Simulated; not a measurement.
# Sb6N: a trial structure relaxed, part 2 of 2

Aim: relax a trial structure of Sb6N and see where it ends.

DFT PBE, scalar-relativistic, plane waves, PAW.

## Step 4: Final relaxation

The end of the coarse run is made exact in the group found at a tolerance of 0.06 Å and reduced to its primitive cell.

Contents of input.yaml:

```yaml
crystal:
  lattice:
    - [0.0, 4.5086474313, 4.5086474313]
    - [4.5086474313, 0.0, 4.5086474313]
    - [4.5086474313, 4.5086474313, 0.0]
  atoms:
    - { symbol: Sb, position: [0.5, 0.5, 0.0] }
    - { symbol: Sb, position: [0.5, 0.0, 0.5] }
    - { symbol: Sb, position: [0.0, 0.0, 0.5] }
    - { symbol: Sb, position: [0.0, 0.5, 0.0] }
    - { symbol: Sb, position: [0.0, 0.5, 0.5] }
    - { symbol: Sb, position: [0.5, 0.0, 0.0] }
    - { symbol: "N", position: [0.0, 0.0, 0.0] }
basis:
  ecutwfc: 420
kpoints:
  mp_grid: { grid: [8, 8, 8] }
hamiltonian:
  xc: pbe
scf:
  occupations: { method: gaussian, width: 0.1 }
output:
  forces: true
  stress: true
  eigenvalues: true
relax:
  adjacent_minimum: "off"
  f_tol: 0.01
  max_steps: 80
  cell: { stress_tol: 0.05 }
```

Command:

```bash
$ dft run input.yaml --threads 1 --pin off --max-ram 2048MiB --backend cpu --events-out ev --progress --plain --runs-dir out
```

The program printed, shortened:

```text
Warning: RAYON_NUM_THREADS=1 ignored (pool sized by the plan → 1); use --threads N
[...]
Pseudopotentials: kind: paw
Pseudopotential: Sb, paw, valence charge 15, recommended cutoff 420 eV (normal), Sb.paw
Pseudopotential: N, paw, valence charge 5, recommended cutoff 420 eV (normal), N.paw
Functional definition: PBE
[...]
Crystal: 7 atoms, lattice volume = 183.303 Å³
Basis set: ecut = 420 eV, 3647 PW (Γ), exchange–correlation on 90×90×90 points (8 copies of the dense FFT grid, shifted against one another)
Bands: 57, of which v1, the nominal top of the filled ones, is band 48 counted from 1 (47 counted from 0)
Symmetry: 48 space group operations
Space group: Fm-3m (ITA 225), of the structure as read, at distance tolerance 5.7e-5 Å
k-points: 29 of 512
[...]
SCF iter   1: F=—  HF=-39284.857757 eV  |F-HF|=—  |Δ(HF+E_count)|=         —  Δρ=6.90e-3  dr2=1.93e-1  ethr=1.77e-3  ⟨swp⟩=9.0  Hψ=6717  notcnv=0  defer=1
[...]
        0.016034      -0.000000      -0.000000
       -0.000000       0.016034      -0.000000
       -0.000000      -0.000000       0.016034
  P = ⅓ Tr σ = 0.0160 GPa (0.160 kbar)
--- Band table (eV; the first three rows and the last of 29) ---
[...]
--- Relaxed structure (1 steps of the walk, 1 accepted, 1 SCFs on fresh bases) ---
  F+E_penalty+E_count = -39284.84322380 eV   max|allowed force component| = 2.932e-28 eV/Å   (the final SCF, on the basis selected at the relaxed cell)
  cell:  # Å, volume = 183.3027 Å³
    - [0.0, 4.5086474313, 4.5086474313]
    - [4.5086474313, 0.0, 4.5086474313]
    - [4.5086474313, 4.5086474313, 0.0]
  atoms:
    - { symbol: Sb, position: [0.49999999999999994, 0.49999999999999994, 0.0] }
    - { symbol: Sb, position: [0.49999999999999994, 0.0, 0.4999999999999999] }
    - { symbol: Sb, position: [0.0, 0.0, 0.49999999999999994] }
    - { symbol: Sb, position: [0.0, 0.49999999999999994, 0.0] }
    - { symbol: Sb, position: [0.0, 0.49999999999999994, 0.4999999999999999] }
    - { symbol: Sb, position: [0.49999999999999994, 0.0, 0.0] }
    - { symbol: N, position: [0.0, 0.0, 0.0] }
```

It took 42 s on 1 thread of Arm Neoverse V1, shared host; peak memory 0.56 GiB.

Step by step:

| step | E - E(step 1) (eV/cell) | largest force component (eV/Å) | pressure (GPa) | volume (Å³) |
| --- | --- | --- | --- | --- |
| 1 | 0.0000 | 0.0000 | 0.02 | 183.30 |
| 2 | 0.0000 | 0.0000 | 0.02 | 183.30 |

Step 1 is the start. Step 2 repeats the geometry before it on a plane-wave basis chosen anew for that cell, so its energy need not be comparable with the rows above.

Lengths and angles in the start's conventional setting:

|  | before | after | change |
| --- | --- | --- | --- |
| a (Å) | 9.017 | 9.017 | 0.0 % |
| b (Å) | 9.017 | 9.017 | 0.0 % |
| c (Å) | 9.017 | 9.017 | 0.0 % |
| volume (Å³/atom) | 26.19 | 26.19 | 0.0 % |
| shortest distance (Å) | 3.188 | 3.188 | 0.0 % |
| space group (0.01 Å) | Fm-3m | Fm-3m | same |

Forces and stress were held to the start's 48 operations: a distortion of lower symmetry was not tested.

## Step 5: The same system, input altered

Changes to input.yaml since step 4:

```diff
@@ -21,6 +21,8 @@
   occupations: { method: gaussian, width: 0.1 }
+  convergence: { dr2_threshold: 0.0 }
+  max_iter: 80
 output:
   forces: true
+  eigenvalues: true
   stress: true
-  eigenvalues: true
 relax:
```

Command:

```bash
$ dft run input.yaml --threads 1 --pin off --max-ram 2048MiB --backend cpu --events-out ev --progress --plain --runs-dir out
```

The program printed:

```text
Error: invalid value for `scf.convergence.dr2_threshold`: must be finite and > 0; got 0 eV
```

It took 0.03 s on 1 thread of Arm Neoverse V1, shared host; peak memory 0.031 GiB.

## Step 6: Reading the log

The run ended at the input check. Its message: «invalid value for `scf.convergence.dr2_threshold`: must be finite and > 0; got 0 eV»

Look at the input: scf.convergence.dr2_threshold is 0.0. The number typed is not permitted for that setting.

The cure: delete scf.convergence.dr2_threshold (the default then holds).

## Step 7: Outcome

What follows sums up all 2 parts. Changes of volume or cell count from the first structure of part 1.

| quantity | value |
| --- | --- |
| symmetry at the end (tolerance 0.05 Å) | space group Fm-3m (No. 225) |
| conventional cell | a = 9.017 Å, b = 9.017 Å, c = 9.017 Å, α = 90.00°, β = 90.00°, γ = 90.00° |
| volume | 26.19 Å³/atom |
| energy over the elements (uncorrected; H, N, O, F and Cl as molecules) | +0.87 eV/atom |
| gap on the mesh | none (metal) |

What this shows: The space group Fm-3m (No. 225) is kept, and the volume per atom shrinks by 8.3 % from the first guess. The formation energy is positive, so the separate elements lie lower. No finished test with a distortion of lower symmetry is shown, so the end may be a saddle point. The runs treat Sb without spin-orbit coupling. Spin polarisation is off in the runs that give these values; a magnetic solution could lie lower.
